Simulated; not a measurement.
# B₂H₄SSi: one molecule under many settings

How do the results and run time of B₂H₄SSi respond when the settings are drawn wide?

Computed with an electronic-structure code, Gaussian basis. Level: the settings change from run to run.

## Step 1: The relaxed structure

The geometry comes from an earlier relaxation with PBE0-D4 in a triple-zeta def2 set; it is a stationary point, not always the lowest conformer.

SMILES `B[SiH]1BS1`, 8 atoms, charge 0, spin multiplicity 1.

Atoms are counted from 1 here; the program's logs count them from 0.

Bond lengths: B1–Si2 1.966 Å, B1–H5 1.195 Å, B1–H6 1.194 Å, Si2–B3 1.968 Å, Si2–S4 2.194 Å, Si2–H7 1.484 Å, B3–S4 1.743 Å, B3–H8 1.184 Å. Angles: Si2–B1–H5 121.6°, Si2–B1–H6 119.0°, H5–B1–H6 119.2°, B1–Si2–B3 119.4°, B1–Si2–S4 115.9°, B1–Si2–H7 120.9°, B3–Si2–S4 49.1°, B3–Si2–H7 117.8°, S4–Si2–H7 111.6°, Si2–B3–S4 72.2°, Si2–B3–H8 151.7°, S4–B3–H8 136.1°, Si2–S4–B3 58.7°.

## Step 2: CAM-B3LYP/cc-pVTZ

This run has atoms shaken by 0.15 Å, a grid of angular degree 23, the search for lower states set to full.

Input file in.yaml:

```yaml
crystal:
  periodic: [false, false, false]
  atoms:
    - {symbol: B, position_ang: [-0.611961, 1.714785, 0.035018]}
    - {symbol: Si, position_ang: [0.677505, 0.359316, -0.015107]}
    - {symbol: B, position_ang: [-0.045586, -1.885099, 0.156158]}
    - {symbol: S, position_ang: [-0.226226, -1.967384, -1.234211]}
    - {symbol: H, position_ang: [0.151956, 2.304885, 0.434726]}
    - {symbol: H, position_ang: [-1.687338, 1.810442, -0.159590]}
    - {symbol: H, position_ang: [2.220748, -0.028165, -0.397493]}
    - {symbol: H, position_ang: [-0.484234, -2.676013, 1.075824]}
basis:
  gaussian: {orbitals: cc-pVTZ, final_grid: {core_spheres: 8, valence_spheres: 7, degree: 23}}
hamiltonian: {xc: {name: CAM-B3LYP}}
scf: {lower_state_search: full}
output: {forces: true}
```

Launch:

```console
> dft run in.yaml --threads 2 --pin off --events-out ev --progress --plain --max-ram 4352MiB
```

Output, cut to the lines that bear on the results:

```text
Functional definition: CAM-B3LYP
  name "CAM-B3LYP"
  cite "Yanai, Tew & Handy, Chem. Phys. Lett. 393, 51 (2004) doi:10.1016/j.cplett.2004.06.011"
  cite "Iikura, Tsuneda, Yanai & Hirao, J. Chem. Phys. 115, 3540 (2001) doi:10.1063/1.1383587"
  cite "Becke, Phys. Rev. A 38, 3098 (1988) doi:10.1103/PhysRevA.38.3098"
  cite "Lee, Yang & Parr, Phys. Rev. B 37, 785 (1988) doi:10.1103/PhysRevB.37.785"
  cite "Vosko, Wilk & Nusair, Can. J. Phys. 58, 1200 (1980) doi:10.1139/p80-159"
[...]
  # Exact exchange under (alpha + beta erf(omega r))/r, Becke's under what is left of 1/r.
[...]
1232 factors; their error is unknown
294 factors; integrals over basis functions are off by at most 1.6e-5 eV
[...]
mean field -20125.61308393 eV, -739.6026392038 hartree, gradient 2.4e-5 eV, S^2 0.000000; 0 other end points of the search recorded, 0 dependent functions left out
[...]
reference -20125.61321169 eV, -739.6026438990 hartree; 22, 22 occupied and 162, 162 virtual orbitals, 1232 factors
Total energy: -20125.61321169 eV, -739.6026438990 hartree
Atom 0 at    -0.611961     1.714785     0.035018 Å, force     0.182504    -3.602273    -2.019048 eV/Å
Atom 1 at     0.677505     0.359316    -0.015107 Å, force     0.946509    -3.353704    -0.865817 eV/Å
Atom 2 at    -0.045586    -1.885099     0.156158 Å, force     0.403411    -0.791546    18.258059 eV/Å
Atom 3 at    -0.226226    -1.967384    -1.234211 Å, force    -1.383792     0.354329   -17.243776 eV/Å
Atom 4 at     0.151956     2.304885     0.434726 Å, force     2.896459     4.245749     2.382231 eV/Å
Atom 5 at    -1.687338     1.810442    -0.159590 Å, force    -2.386231     0.303157    -0.208307 eV/Å
Atom 6 at     2.220748    -0.028165    -0.397493 Å, force    -1.942330     1.089274     0.361475 eV/Å
Atom 7 at    -0.484234    -2.676013     1.075824 Å, force     1.283470     1.755013    -0.664816 eV/Å
Dipole moment:     0.135947     0.064575     0.004885 e Å
```

Wall time 3.5 s (2 threads of Arm Neoverse V2, shared host); peak memory 0.48 GiB.

Largest force 18.280 eV/Å, dipole 0.72 D.

## Step 3: r2SCAN50/def2-SVPD

This run has relativity set to none.

Input file in.yaml:

```yaml
crystal:
  periodic: [false, false, false]
  atoms:
    - {symbol: B, position_ang: [-0.375039, 1.628410, -0.064837]}
    - {symbol: Si, position_ang: [0.662782, -0.039997, -0.141991]}
    - {symbol: B, position_ang: [-0.169225, -1.722430, 0.451071]}
    - {symbol: S, position_ang: [-0.238763, -1.678329, -1.289611]}
    - {symbol: H, position_ang: [0.101508, 2.644203, 0.346485]}
    - {symbol: H, position_ang: [-1.531371, 1.605825, -0.361563]}
    - {symbol: H, position_ang: [2.139092, -0.013400, -0.293913]}
    - {symbol: H, position_ang: [-0.496785, -2.481384, 1.298459]}
basis:
  gaussian: {orbitals: def2-SVPD}
hamiltonian: {xc: {name: r2SCAN50}, pseudopotentials: {relativity: none}}
output: {forces: true}
```

The command is unchanged.

Output, cut to the lines that bear on the results:

```text
Functional definition: r2SCAN50
  name "r2SCAN50"
  cite "Bursch, Neugebauer, Ehlert & Grimme, J. Chem. Phys. 156, 134105 (2022) doi:10.1063/5.0086040"
  cite "Furness, Kaplan, Ning, Perdew & Sun, J. Phys. Chem. Lett. 11, 8208 (2020) doi:10.1021/acs.jpclett.0c02405"
  cite "Furness, Kaplan, Ning, Perdew & Sun, J. Phys. Chem. Lett. 11, 9248 (2020) doi:10.1021/acs.jpclett.0c03077"
  parent r2scan
[...]
1191 factors; integrals over basis functions are off by at most 9.1e-4 eV
[...]
mean field -20120.30274518 eV, -739.4074878543 hartree, gradient 1.2e-5 eV, S^2 0.000000; 0 other end points of the search recorded, 0 dependent functions left out
[...]
reference -20120.30275548 eV, -739.4074882327 hartree; 22, 22 occupied and 101, 101 virtual orbitals, 1191 factors
Total energy: -20120.30275548 eV, -739.4074882327 hartree
Atom 0 at    -0.375039     1.628410    -0.064837 Å, force    -0.053535     0.070783    -0.009400 eV/Å
Atom 1 at     0.662782    -0.039997    -0.141991 Å, force     0.155160    -0.164288     0.054712 eV/Å
Atom 2 at    -0.169225    -1.722430     0.451071 Å, force     0.073251     0.126947     0.042860 eV/Å
Atom 3 at    -0.238763    -1.678329    -1.289611 Å, force    -0.028642    -0.025035    -0.091130 eV/Å
Atom 4 at     0.101508     2.644203     0.346485 Å, force     0.013729     0.028720     0.007953 eV/Å
Atom 5 at    -1.531371     1.605825    -0.361563 Å, force    -0.020500     0.005515    -0.011766 eV/Å
Atom 6 at     2.139092    -0.013400    -0.293913 Å, force    -0.111963     0.014009    -0.003402 eV/Å
Atom 7 at    -0.496785    -2.481384     1.298459 Å, force    -0.027500    -0.056652     0.010173 eV/Å
Dipole moment:     0.066237     0.168527     0.101998 e Å
```

Run time: 4.3 s. Hardware: 2 threads of Arm Neoverse V2, shared host.

Largest force 0.233 eV/Å, dipole 1.00 D.

## Step 4: PBE0/def2-TZVP

Set apart from the defaults: charge +1, multiplicity 2, atoms shaken by 0.15 Å, a point charge of -1.00 e beside it.

Input file in.yaml:

```yaml
crystal:
  periodic: [false, false, false]
  atoms:
    - {symbol: B, position_ang: [-0.355007, 1.731866, -0.189696]}
    - {symbol: Si, position_ang: [0.797319, 0.190079, -0.179924]}
    - {symbol: B, position_ang: [-0.199859, -1.861673, 0.290133]}
    - {symbol: S, position_ang: [-0.327036, -1.731782, -1.514295]}
    - {symbol: H, position_ang: [0.362664, 2.862756, 0.547890]}
    - {symbol: H, position_ang: [-1.409403, 1.675462, -0.226389]}
    - {symbol: H, position_ang: [2.118935, 0.103980, -0.227566]}
    - {symbol: H, position_ang: [-0.800538, -2.565768, 1.341695]}
basis:
  gaussian: {orbitals: def2-TZVP, point_charges: [{charge: -1.00, position_ang: [5.576, 0.253, -0.574]}]}
total_charge: 1
magnetization: {spin_polarized: true, initial_magnetization: 1}
hamiltonian: {xc: {name: PBE0}}
output: {forces: true}
```

Launched as before.

Output, cut to the lines that bear on the results:

```text
Functional definition: PBE0
  name "PBE0"
  cite "Adamo & Barone, J. Chem. Phys. 110, 6158 (1999) doi:10.1063/1.478522"
  cite "Perdew, Burke & Ernzerhof, Phys. Rev. Lett. 77, 3865 (1996) doi:10.1103/PhysRevLett.77.3865"
  parent pbe
[...]
1053 factors; their error is unknown
[...]
mean field -20113.07837754 eV, -739.1419972404 hartree, gradient 4.7e-5 eV, S^2 0.756842; 2 other end points of the search recorded, 0 dependent functions left out
[...]
reference -20113.07841576 eV, -739.1419986450 hartree; 22, 21 occupied and 138, 139 virtual orbitals, 1053 factors
Total energy: -20113.07841576 eV, -739.1419986450 hartree
Atom 0 at    -0.355007     1.731866    -0.189696 Å, force     5.516373     3.202858     3.124498 eV/Å
Atom 1 at     0.797319     0.190079    -0.179924 Å, force    -3.785316    -1.789953    -0.900343 eV/Å
Atom 2 at    -0.199859    -1.861673     0.290133 Å, force    -2.189978    -1.185738    -1.302557 eV/Å
Atom 3 at    -0.327036    -1.731782    -1.514295 Å, force     1.265326     0.854961     4.103158 eV/Å
Atom 4 at     0.362664     2.862756     0.547890 Å, force    -1.723551    -2.596596    -2.028192 eV/Å
Atom 5 at    -1.409403     1.675462    -0.226389 Å, force    -4.491052     0.103527    -0.689711 eV/Å
Atom 6 at     2.118935     0.103980    -0.227566 Å, force     4.151262    -0.404278    -0.171624 eV/Å
Atom 7 at    -0.800538    -2.565768     1.341695 Å, force     1.829679     1.837551    -2.185561 eV/Å
Dipole moment:     0.461070     0.304722     0.375434 e Å
```

It took 6 s on 2 threads of Arm Neoverse V2, shared host; peak memory 0.42 GiB.

Largest force 7.103 eV/Å, ⟨S²⟩ 0.757.

## Step 5: wB97M-V/def2-mTZVP

This run has atoms shaken by 0.08 Å.

Input file in.yaml:

```yaml
crystal:
  periodic: [false, false, false]
  atoms:
    - {symbol: B, position_ang: [-0.393887, 1.565202, -0.150308]}
    - {symbol: Si, position_ang: [0.692609, -0.039266, -0.137598]}
    - {symbol: B, position_ang: [-0.314142, -1.729352, 0.482962]}
    - {symbol: S, position_ang: [-0.231249, -1.671233, -1.319010]}
    - {symbol: H, position_ang: [0.153125, 2.561375, 0.335085]}
    - {symbol: H, position_ang: [-1.524518, 1.783836, -0.373720]}
    - {symbol: H, position_ang: [2.099803, -0.144896, -0.257230]}
    - {symbol: H, position_ang: [-0.528249, -2.629957, 1.315236]}
basis:
  gaussian: {orbitals: def2-mTZVP}
hamiltonian: {xc: {name: wB97M-V}}
```

Same command.

Output, cut to the lines that bear on the results:

```text
Functional definition: wB97M-V
  name "wB97M-V"
  cite "Mardirossian & Head-Gordon, J. Chem. Phys. 144, 214110 (2016) doi:10.1063/1.4952647"
  cite "Becke, J. Chem. Phys. 107, 8554 (1997) doi:10.1063/1.475007"
  cite "Vydrov & Van Voorhis, J. Chem. Phys. 133, 244103 (2010) doi:10.1063/1.3521275"
  # Of w^i u^j: cxij and so on, Table III.
[...]
  gx(w, u) = 1 - cx + cx01*u + cx10*w
  gss(w, u) = css00 + css04*u^4 + css10*w + css20*w^2 + css43*w^4*u^3
  gos(w, u) = cos00 + cos10*w + (cos20 + cos21*u)*w^2 + (cos60 + cos61*u)*w^6
[...]
      + integral(e_c_pw_mod_opposite_spin*gos(b97_w_opposite, b97_u_opposite)) + vv10(b, c)
973 factors; their error is unknown
270 factors; integrals over basis functions are off by at most 8.4e-6 eV
[...]
mean field -20127.91624706 eV, -739.6872788876 hartree, gradient 2.8e-5 eV, S^2 0.000000; 0 other end points of the search recorded, 0 dependent functions left out
reference -20127.91630335 eV, -739.6872809565 hartree; 22, 22 occupied and 72, 72 virtual orbitals, 973 factors
Total energy: -20127.91630335 eV, -739.6872809565 hartree
```

Run time: 6 s. Hardware: 2 threads of Arm Neoverse V2, shared host.

(Continued in part 2 of 2.)
